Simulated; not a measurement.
# AlCo3: energy and stress against strain, part 3 of 3

Aim: for AlCo3, strain the cell along the Voigt pattern (0, 1, 0, 0, 0, 0).

DFT PBEsol, scalar-relativistic, plane waves, PAW.

## 5. Point ε = 0.0150

input.yaml reads:

```yaml
crystal:
  lattice:
    - [5.001154666, 0.0, 0.0]
    - [-2.500577333, 4.3960938938, 0.0]
    - [0.0, 0.0, 4.0428450154]
  atoms:
    - { symbol: Al, position: [0.6666666667, 0.3333333333, 0.25] }
    - { symbol: Al, position: [0.3333333333, 0.6666666667, 0.75] }
    - { symbol: Co, position: [0.1651963158, 0.3303926316, 0.25], spin: 1.42 }
    - { symbol: Co, position: [0.6696073684, 0.8348036842, 0.25], spin: 1.42 }
    - { symbol: Co, position: [0.1651963158, 0.8348036842, 0.25], spin: 1.42 }
    - { symbol: Co, position: [0.8348036842, 0.6696073684, 0.75], spin: 1.42 }
    - { symbol: Co, position: [0.3303926316, 0.1651963158, 0.75], spin: 1.42 }
    - { symbol: Co, position: [0.8348036842, 0.1651963158, 0.75], spin: 1.42 }
basis:
  ecutwfc: 420
kpoints:
  mp_grid: { grid: [12, 12, 10] }
hamiltonian:
  xc: pbesol
scf:
  occupations: { method: gaussian, width: 0.15 }
output:
  forces: true
  stress: true
  eigenvalues: true
  populations: true
  write_density: true
  write_potential: true
  elf: true
  volumetric_format: npy
magnetization:
  spin_polarized: true
```

Run with:

```sh
$ dft run input.yaml --threads 2 --pin off --max-ram 5120MiB --backend cpu --events-out ev --progress --plain --runs-dir out
```

The log of the run:

```text
Warning: RAYON_NUM_THREADS=2 ignored (pool sized by the plan → 2); use --threads N
Engine: dft, aarch64-unknown-linux-gnu
Pseudopotentials: kind: paw
Pseudopotential: Al, paw, valence charge 3, recommended cutoff 420 eV (normal), Al.paw
Pseudopotential: Co, paw, valence charge 17, recommended cutoff 420 eV (normal), Co.paw
Functional definition: PBEsol
  exchange = pbesol_x
  correlation = pbesol_c
Crystal: 8 atoms, lattice volume = 88.884 Å³
Basis set: ecut = 420 eV, 1723 PW (Γ), exchange–correlation on 72×72×60 points (8 copies of the dense FFT grid, shifted against one another)
Bands: 70, of which v1, the nominal top of the filled ones, is band 54 counted from 1 (53 counted from 0)
Symmetry: 8 space group operations
Space group: Cmcm (ITA 63), of the structure as read, at distance tolerance 4.5e-5 Å
Magnetic group: BNS 63.457 (UNI 555), of the structure as read, at distance tolerance 4.5e-5 Å
k-points: 258 of 1440
Non-local potential: Al, projectors of the file, l = 0: 2, l = 1: 2, l = 2: 1
Non-local potential: Co, projectors of the file, l = 0: 3, l = 1: 2, l = 2: 3, l = 3: 1
PAW form: soft (Blöchl's): semilocal exchange-correlation on the pseudo side does not see the compensation charge
PAW frozen core: Al, regenerated for the run's functional, and the local potential with it (the file was generated under x = pbe(κ = 0.804, μ = 0.2195149727645171), c = pbe(β = 0.06672455060314922))
PAW frozen core: Co, regenerated for the run's functional, and the local potential with it (the file was generated under x = pbe(κ = 0.804, μ = 0.2195149727645171), c = pbe(β = 0.06672455060314922))
PAW one-centre angular grid: Al, 110 points (default); XC on 64 Gauss nodes
PAW one-centre angular grid: Co, 590 points (default); XC on 64 Gauss nodes
Initial density: superposition of atomic densities (chi_scale 0.1, normalization cell)
Starting moments: Σ|m| = 8.52 μB on 6 of 8 sites
Initial wavefunctions: pseudopotential atomic-orbital guess
Functional: x = pbesol(κ = 0.804, μ = 0.12345679012345678), c = pbesol(β = 0.046)
SCF iter   1: F=—  HF=-31606.620314 eV  |F-HF|=—  |Δ(HF+E_count)|=         —  Δρ=8.31e-2 (↑4.82e-2 ↓8.31e-2)  dr2=8.69e0  dr2_m=3.07e-1  M=8.084 μB ∫|m|=8.564 μB  β_m=0.30  ethr=3.10e-3  ⟨swp⟩=5.3  Hψ=125920  notcnv=0  defer=372
Mixer restart at iter 1: flushing history
preconditioner: auto → Kerker (q_TF=auto, 2.818 Å⁻¹)  [metal: Δε(μ)=0.000 eV  Ē_g=6.890 eV  σ=0.150 eV  W_gap=0.00  n_scr=26 (ndim 8)  ℏωp=30.5 eV  f_vac=0.000  D(μ)=10.25/eV (n_scr^D=140)]
spin=Collinear: Kerker preconditioning applied to the charge; magnetization (m = ρ↑ − ρ↓) channel mixes plain (no charge-response kernel on spin).
SCF iter   2: F=—  HF=-31603.438329 eV  |F-HF|=—  |Δ(HF+E_count)|=    3.18e0  Δρ=2.81e-2 (↑1.67e-2 ↓2.81e-2)  dr2=5.34e-1  dr2_m=3.08e-1  M=8.181 μB ∫|m|=8.758 μB  β_m=0.33  ethr=3.10e-3  ⟨swp⟩=2.0  Hψ=59285  notcnv=0  defer=3284
SCF iter   3: F=—  HF=-31605.462682 eV  |F-HF|=—  |Δ(HF+E_count)|=    2.02e0  Δρ=1.76e-2 (↑1.76e-2 ↓9.97e-3)  dr2=4.87e-1  dr2_m=7.57e-2  M=7.945 μB ∫|m|=8.603 μB  β_m=0.56  ethr=4.95e-4  ⟨swp⟩=2.0  Hψ=41032  notcnv=0  defer=3286
SCF iter   4: F=—  HF=-31607.823788 eV  |F-HF|=—  |Δ(HF+E_count)|=    2.36e0  Δρ=1.83e-2 (↑1.83e-2 ↓1.54e-2)  dr2=9.23e-1  dr2_m=6.73e-3  M=7.644 μB ∫|m|=8.377 μB  β_m=0.58  ethr=4.50e-4  ⟨swp⟩=2.5  Hψ=54187  notcnv=0  defer=3306
SCF iter   5: F=—  HF=-31608.644846 eV  |F-HF|=—  |Δ(HF+E_count)|=   8.21e-1  Δρ=7.77e-3 (↑3.25e-3 ↓7.77e-3)  dr2=7.67e-2  dr2_m=8.35e-3  M=7.483 μB ∫|m|=8.230 μB  β_m=0.89  ethr=4.50e-4  ⟨swp⟩=2.0  Hψ=59154  notcnv=0  defer=3231
SCF iter   6: F=—  HF=-31608.704759 eV  |F-HF|=—  |Δ(HF+E_count)|=         —  Δρ=7.14e-3 (↑5.54e-3 ↓7.14e-3)  dr2=8.07e-2  dr2_m=8.00e-4  M=7.406 μB ∫|m|=8.195 μB  β_m=0.89  ethr=7.10e-5  ⟨swp⟩=2.0  Hψ=69635  notcnv=0  defer=3403
Mixer restart at iter 6: flushing history
SCF iter   7: F=—  HF=-31608.726159 eV  |F-HF|=—  |Δ(HF+E_count)|=   2.14e-2  Δρ=1.05e-2 (↑9.38e-3 ↓1.05e-2)  dr2=1.92e-1  dr2_m=1.40e-3  M=7.418 μB ∫|m|=8.214 μB  β_m=0.63  ethr=7.10e-5  ⟨swp⟩=2.0  Hψ=71635  notcnv=0  defer=3407  recentre
SCF iter   8: F=—  HF=-31608.697963 eV  |F-HF|=—  |Δ(HF+E_count)|=   2.82e-2  Δρ=2.69e-3 (↑1.92e-3 ↓2.69e-3)  dr2=1.11e-2  dr2_m=2.18e-4  M=7.412 μB ∫|m|=8.207 μB  β_m=0.64  ethr=7.10e-5  ⟨swp⟩=2.0  Hψ=67511  notcnv=0  defer=3377
SCF iter   9: F=—  HF=-31608.697201 eV  |F-HF|=—  |Δ(HF+E_count)|=   7.63e-4  Δρ=4.56e-4 (↑2.66e-4 ↓4.56e-4)  dr2=3.22e-4  dr2_m=1.09e-5  M=7.412 μB ∫|m|=8.210 μB  β_m=0.60  ethr=1.03e-5  ⟨swp⟩=2.1  Hψ=49126  notcnv=0  defer=3280
SCF iter  10: F=—  HF=-31608.697166 eV  |F-HF|=—  |Δ(HF+E_count)|=   3.54e-5  Δρ=3.75e-4 (↑3.75e-4 ↓2.89e-4)  dr2=2.47e-4  dr2_m=2.21e-6  M=7.411 μB ∫|m|=8.210 μB  β_m=0.69  ethr=2.99e-7  ⟨swp⟩=2.1  Hψ=63426  notcnv=0  defer=3268
SCF iter  11: F=—  HF=-31608.697154 eV  |F-HF|=—  |Δ(HF+E_count)|=   1.14e-5  Δρ=1.04e-4 (↑1.04e-4 ↓7.88e-5)  dr2=2.94e-5  dr2_m=9.70e-7  M=7.411 μB ∫|m|=8.210 μB  β_m=0.84  ethr=2.28e-7  ⟨swp⟩=2.3  Hψ=48217  notcnv=0  defer=3284
SCF iter  12: F=—  HF=-31608.697132 eV  |F-HF|=—  |Δ(HF+E_count)|=   2.26e-5  Δρ=4.12e-5 (↑2.40e-5 ↓4.12e-5)  dr2=2.84e-6  dr2_m=1.09e-7  M=7.411 μB ∫|m|=8.210 μB  β_m=0.91  ethr=2.72e-8  ⟨swp⟩=2.1  Hψ=50642  notcnv=0  defer=3293
SCF iter  13: F=—  HF=-31608.697131 eV  |F-HF|=—  |Δ(HF+E_count)|=   5.61e-7  Δρ=2.51e-5 (↑7.37e-6 ↓2.51e-5)  dr2=6.10e-7  dr2_m=9.13e-8  M=7.411 μB ∫|m|=8.210 μB  β_m=0.96  ethr=2.63e-9  ⟨swp⟩=2.3  Hψ=49690  notcnv=0  defer=3294
SCF iter  14: F=—  HF=-31608.697131 eV  |F-HF|=—  |Δ(HF+E_count)|=   3.43e-8  Δρ=1.93e-5 (↑6.96e-6 ↓1.93e-5)  dr2=4.39e-7  dr2_m=4.02e-8  M=7.411 μB ∫|m|=8.210 μB  β_m=0.98  ethr=5.65e-10  ⟨swp⟩=1.0  Hψ=36120  notcnv=0  defer=3294
SCF iter  15: F=—  HF=-31608.697131 eV  |F-HF|=—  |Δ(HF+E_count)|=   8.58e-9  Δρ=9.32e-6 (↑4.91e-6 ↓9.32e-6)  dr2=1.15e-7  dr2_m=4.45e-9  M=7.411 μB ∫|m|=8.211 μB  β_m=0.87  ethr=4.06e-10  ⟨swp⟩=2.0  Hψ=48726  notcnv=0  defer=3294
SCF iter  16: F=—  HF=-31608.697131 eV  |F-HF|=—  |Δ(HF+E_count)|=   8.27e-9  Δρ=2.34e-6 (↑1.68e-6 ↓2.34e-6)  dr2=8.86e-9  dr2_m=1.07e-10  M=7.411 μB ∫|m|=8.211 μB  β_m=0.93  ethr=1.07e-10  ⟨swp⟩=1.8  Hψ=40409  notcnv=0  defer=3294
SCF iter  17: F=-31608.697131 eV  HF=-31608.697131 eV  |F-HF|=1.72e-9  |Δ(HF+E_count)|=   1.07e-9  Δρ=1.20e-6 (↑3.31e-7 ↓1.20e-6)  dr2=1.93e-9  dr2_m=1.60e-10  M=7.411 μB ∫|m|=8.211 μB  ethr=8.20e-12  ⟨swp⟩=10.5  Hψ=221175  notcnv=0
SCF 1 converged in 17 iterations: F = -31608.697131 eV  dr2 = 1.93e-9
SCF converged after 17 iterations
Magnetization: 7.4110 μB (57.7055 up, 50.2945 down)
Absolute magnetization: 8.2108 μB (∫|ρ↑−ρ↓|, with the PAW one-centre terms)
Spin contamination: 0.1132 ħ² per cell (⟨S²⟩ above its minimum at these occupations)
Per-site moments (μB) at R_I (Å): [(-0.06067200635086033, 1.0290540830017163), (-0.06067200635086025, 1.0290540830017163), (1.2797323193438381, 1.0229088373771422), (1.3045296208134256, 1.0223882528918595), (1.3045296208134254, 1.0223882528918595), (1.2797323193438372, 1.022908837377142), (1.3045296208134263, 1.0223882528918593), (1.3045296208134263, 1.0223882528918593)]
Free energy (F): -31608.697131 eV
Harris-Foulkes:  -31608.697131 eV  (|F-HF|=1.72e-9)
Internal energy: -31608.590310 eV  (E = F + TS)
E sigma→0 (E₀):  -31608.643720 eV
Entropy (-TS):   -0.106821 eV (-13.353 meV/atom)
Fermi energy:    16.482180 eV
--- Per-component energies (eV) ---
  E_band       = -1604.256840
  E_kinetic    = 2783.283663
  E_local      = -19958.733688  (includes V_loc(G=0)·N_el)
  E_nonlocal   = 2760.186188
  E_hartree    = 8520.420129
  E_xc         = -1029.775513
  E_vxc        = -1291.199715  (∫ρ·V_xc dr)
  E_paw        = -9809.996815  (= ΣΔE_a)
  E_vpaw       = -2938.635090  (= ΣTr[D̂ρ^β])
  E_aug_tail   = 0.000356  (compensation charges beyond the density's cutoff)
  E_ewald      = -14875.143423
  E_core_change = 1.168793  (= ΣΔE_core)
  E_smearing   = -0.106821  (= −TS)
  E_closure    = 0.000000  (closes the sum)
  Σ components = -31608.697131   (vs F -31608.697131, Δ=0.00e0)
--- Forces (eV/Å), atoms counted from 1 ---
  atom   1  Al     0.00000000     0.04375459     0.00000000
  atom   2  Al     0.00000000    -0.04375459    -0.00000000
  atom   3  Co     0.00000000    -0.00353607    -0.00000000
  atom   4  Co     0.01569651     0.04695917     0.00000000
  atom   5  Co    -0.01569651     0.04695917    -0.00000000
  atom   6  Co     0.00000000     0.00353607     0.00000000
  atom   7  Co    -0.01569651    -0.04695917    -0.00000000
  atom   8  Co     0.01569651    -0.04695917     0.00000000
  max |Σ_I F_I| component: 6.94e-18 eV/Å
--- Stress (GPa, compression-positive) ---
       -2.427537       0.000000       0.000000
        0.000000      -4.835634      -0.000000
        0.000000      -0.000000      -1.655893
  P = ⅓ Tr σ = -2.9730 GPa (-29.730 kbar)
--- Band table (eV; the first three rows and the last of 516) ---
  k-point 0 ↑: bands = ["-78.9311", "-78.9032", "-78.9025", "-78.8851", "-78.8742", "-78.8643", "-42.4782", "-42.4730", "-42.4231", "-42.4017", "-42.3965", "-42.3327", "-42.3260", "-42.3240", "-42.3066", "-42.2971", "-42.2839", "-42.2549", "-42.2345", "-42.2318", "-42.2289", "-42.2020", "-42.1866", "-42.1491", "6.2589", "10.5074", "11.8747", "12.0111", "12.0479", "12.0856", "12.1120", "12.4648", "12.4953", "12.9054", "12.9154", "12.9422", "12.9492", "13.7087", "13.8864", "13.9059", "13.9773", "14.0519", "14.2593", "14.3427", "14.9223", "14.9591", "14.9832", "15.0371", "15.0885", "15.2008", "15.2176", "15.2306", "15.2444", "16.0081", "16.0518", "16.1576", "16.2084", "16.9994", "17.0579", "17.3845", "18.3833", "18.4936", "20.5376", "22.8650", "24.0991", "24.1154", "24.2159", "24.2272", "25.4742", "25.5283"]
  k-point 1 ↑: bands = ["-78.9303", "-78.9028", "-78.9027", "-78.8855", "-78.8743", "-78.8648", "-42.4764", "-42.4726", "-42.4208", "-42.4039", "-42.4003", "-42.3393", "-42.3327", "-42.3195", "-42.3025", "-42.2921", "-42.2810", "-42.2595", "-42.2328", "-42.2307", "-42.2283", "-42.2013", "-42.1856", "-42.1509", "6.3549", "10.4434", "11.9901", "12.0118", "12.0218", "12.0343", "12.0604", "12.4695", "12.5043", "12.8566", "12.8985", "12.9663", "12.9968", "13.4452", "13.9317", "14.1357", "14.2064", "14.2504", "14.2596", "14.3302", "14.6295", "14.9365", "14.9602", "14.9619", "15.0061", "15.2070", "15.2246", "15.2958", "15.3169", "15.9732", "16.0283", "16.1149", "16.2052", "16.9186", "16.9743", "17.4018", "18.3251", "18.4307", "21.0463", "22.5641", "23.4213", "23.5338", "23.6425", "23.7499", "24.8791", "26.1984"]
  k-point 2 ↑: bands = ["-78.9278", "-78.9040", "-78.9015", "-78.8868", "-78.8745", "-78.8659", "-42.4726", "-42.4718", "-42.4132", "-42.4080", "-42.4074", "-42.3544", "-42.3501", "-42.3049", "-42.2934", "-42.2851", "-42.2758", "-42.2728", "-42.2279", "-42.2272", "-42.2265", "-42.2003", "-42.1836", "-42.1561", "6.6396", "10.2576", "11.7263", "11.8427", "12.0594", "12.0918", "12.3043", "12.4422", "12.4882", "12.8291", "12.8631", "13.1068", "13.1468", "13.2462", "14.0643", "14.1061", "14.2438", "14.3103", "14.5154", "14.5770", "14.6505", "14.8374", "14.8729", "14.8817", "14.9022", "15.2296", "15.2488", "15.3951", "15.4237", "15.8618", "15.9250", "16.0952", "16.1957", "16.6775", "16.7255", "17.3853", "18.1338", "18.2262", "21.9826", "22.2572", "22.5030", "22.6175", "22.7955", "22.9157", "23.8907", "27.2515"]
  k-point 257 ↓: bands = ["-77.3698", "-77.3698", "-77.3613", "-77.3613", "-77.3540", "-77.3540", "-40.9124", "-40.9124", "-40.9064", "-40.9064", "-40.8900", "-40.8900", "-40.8123", "-40.8123", "-40.7989", "-40.7989", "-40.7720", "-40.7720", "-40.7567", "-40.7567", "-40.7382", "-40.7382", "-40.7279", "-40.7279", "9.7248", "9.7248", "11.0622", "11.0622", "11.9533", "11.9533", "13.3053", "13.3053", "14.0750", "14.0750", "14.2156", "14.2156", "14.3427", "14.3427", "14.5546", "14.5546", "15.0791", "15.0791", "15.1275", "15.1275", "15.6409", "15.6409", "16.0287", "16.0287", "16.2392", "16.2392", "16.5624", "16.5624", "16.7033", "16.7033", "17.0345", "17.0345", "17.2631", "17.2631", "17.4890", "17.4890", "19.7341", "19.7341", "22.1190", "22.1190", "24.3870", "24.3870", "25.9200", "25.9200", "27.0785", "27.0785"]
--- Löwdin populations: 8 sites ---
  site symbol       q [e]    m [muB]
     0     Al      3.6795    -0.1468
     1     Al      3.6795    -0.1468
     2     Co     16.6060     1.2879
     3     Co     16.6010     1.3123
     4     Co     16.6010     1.3123
     5     Co     16.6060     1.2879
     6     Co     16.6010     1.3123
     7     Co     16.6010     1.3123
  spilling = 0.009490 (of n_electrons = 108.000000)
```

Wall time 3.2 min (2 threads of Arm Neoverse V2, shared host); peak memory 2.1 GiB.

Site by site:

```tsv
atom	moment in the atom's sphere (μB)	Löwdin electrons
Al1	-0.06	3.68
Al2	-0.06	3.68
Co3	1.28	16.61
Co4	1.30	16.60
Co5	1.30	16.60
Co6	1.28	16.61
Co7	1.30	16.60
Co8	1.30	16.60
```

The Löwdin counts miss 1.02 of the 108 electrons, which the atomic orbitals do not span, so they are no charges.

Axes a, b and c in the maps are those of this run's conventional cell (a, b, c = 5.001, 8.792, 4.043 Å).

Density in a lattice plane of the grid's cell (edges 5.00 and 8.79 Å, at 0.250 of the third edge), which holds Al and Co.

Values in e/Å³, 12 rows by 6 columns:
```
 0.36 14.30 12.71  0.36 12.62 14.40
 0.30  0.99  0.93  0.29  0.92  0.99
 0.20  0.26  0.36  1.74  0.36  0.26
 0.07  0.23  1.01 50.28  1.01  0.23
 0.18  0.28  0.38  1.82  0.38  0.28
 0.26  0.89  0.90  0.27  0.92  0.88
 0.36 12.62 14.40  0.36 14.30 12.71
 0.29  0.92  0.99  0.30  0.99  0.93
 1.74  0.36  0.26  0.20  0.26  0.36
50.28  1.01  0.23  0.07  0.23  1.01
 1.82  0.38  0.28  0.18  0.28  0.38
 0.27  0.92  0.88  0.26  0.89  0.90
```
Columns run along the first of these edges and rows up along the second, over one cell in 6 and 12 even steps from the bottom left corner. Atoms in the plane (fractional): Al at (0.00, 0.67), Al at (0.50, 0.17), Co at (0.00, 0.17), Co at (0.50, 0.67), Co at (0.25, 0.42), Co at (0.75, 0.92), Co at (0.25, 0.92), Co at (0.75, 0.42).

ELF in the same plane.

Values, 12 rows by 6 columns:
```
0.27 0.75 0.71 0.31 0.72 0.75
0.43 0.21 0.20 0.36 0.20 0.21
0.28 0.47 0.25 0.26 0.24 0.47
0.13 0.38 0.21 0.98 0.21 0.38
0.22 0.52 0.23 0.26 0.23 0.52
0.39 0.20 0.18 0.34 0.19 0.19
0.31 0.72 0.75 0.27 0.75 0.71
0.36 0.20 0.21 0.43 0.21 0.20
0.26 0.24 0.47 0.28 0.47 0.25
0.98 0.21 0.38 0.13 0.38 0.21
0.26 0.23 0.52 0.22 0.52 0.23
0.34 0.19 0.19 0.39 0.20 0.18
```
Columns run along the first of these edges and rows up along the second, over one cell in 6 and 12 even steps from the bottom left corner. Atoms in the plane (fractional): Al at (0.00, 0.67), Al at (0.50, 0.17), Co at (0.00, 0.17), Co at (0.50, 0.67), Co at (0.25, 0.42), Co at (0.75, 0.92), Co at (0.25, 0.92), Co at (0.75, 0.42).

Both are smooth fields of the valence electrons: close to the nuclei they are not physical.

Spin density (up less down) in a lattice plane of the grid's cell (edges 5.00 and 8.79 Å, at 0.250 of the third edge), which holds Al and Co.

Ten even steps from '0' (-0.02 e/Å³) to '9' (4.59 e/Å³):
```
00033000003300
00066000006600
00000000000000
00000000000000
00000000000000
00000014100000
00000029200000
00000000000000
00000000000000
00000000000000
00033000003300
00066000006600
00000000000000
00000000000000
00000000000000
41000000000001
92000000000002
00000000000000
00000000000000
00000000000000
```
Columns run along the first of these edges and rows up along the second, over one cell in 14 and 20 even steps from the bottom left corner. Atoms in the plane (fractional): Al at (0.00, 0.67), Al at (0.50, 0.17), Co at (0.00, 0.17), Co at (0.50, 0.67), Co at (0.25, 0.42), Co at (0.75, 0.92), Co at (0.25, 0.92), Co at (0.75, 0.42).

Outside the cores ELF peaks at 0.57 beside Al, off the lines to its neighbours, 1.0 Å from Al; 0.49 in the shell around Al, 1.1 Å from Al.

## 6. Point ε = -0.0100

Changes to input.yaml since step 5:

```diff
@@ -3,3 +3,3 @@
     - [5.001154666, 0.0, 0.0]
-    - [-2.500577333, 4.3960938938, 0.0]
+    - [-2.500577333, 4.2878157191, 0.0]
     - [0.0, 0.0, 4.0428450154]
@@ -27,6 +27,2 @@
   populations: true
-  write_density: true
-  write_potential: true
-  elf: true
-  volumetric_format: npy
 magnetization:
```

Run with:

```sh
$ dft run input.yaml --threads 2 --pin off --max-ram 5120MiB --backend cpu --events-out ev --progress --plain --runs-dir out
```

The log of the run, shortened:

```text
Warning: RAYON_NUM_THREADS=2 ignored (pool sized by the plan → 2); use --threads N
[...]
[... 4 set-up lines as earlier in the session ...]
[...]
Crystal: 8 atoms, lattice volume = 86.695 Å³
[...]
        0.000000       0.000000       1.361985
  P = ⅓ Tr σ = 2.2558 GPa (22.558 kbar)
--- Band table (eV; the first three rows and the last of 516) ---
[...]
--- Löwdin populations: 8 sites ---
  site symbol       q [e]    m [muB]
     0     Al      3.6685    -0.1370
     1     Al      3.6685    -0.1370
     2     Co     16.6045     1.3011
     3     Co     16.6079     1.2845
     4     Co     16.6079     1.2845
     5     Co     16.6045     1.3011
     6     Co     16.6079     1.2845
     7     Co     16.6079     1.2845
  spilling = 0.009466 (of n_electrons = 108.000000)
```

It took 2.9 min on 2 threads of Arm Neoverse V2, shared host; peak memory 2.1 GiB.

## 7. All points together

All points in order; energies are free energies above the reference cell:

```tsv
ε	ΔE (meV/atom)	stress on the pattern (GPa)	pressure (GPa)	moment (μB/cell)
-0.0200	4.9	-7.37	4.6	7.33
-0.0100	1.2	-3.57	2.3	7.35
0.0000	0.0	-0.03	0.1	7.38
0.0150	2.5	4.84	-3.0	7.41
```

## 8. Summary of results

The summary covers parts 1 to 3.

| quantity | value |
| --- | --- |
| slope of the stress at ε = 0, from the points at -0.0100, 0 and 0.0150 | 342 GPa |

In words: From the stress slope, C22 is about 342 GPa with the ions clamped; letting the atoms relax could not make it stiffer. No sampled point lies below the undisturbed cell.
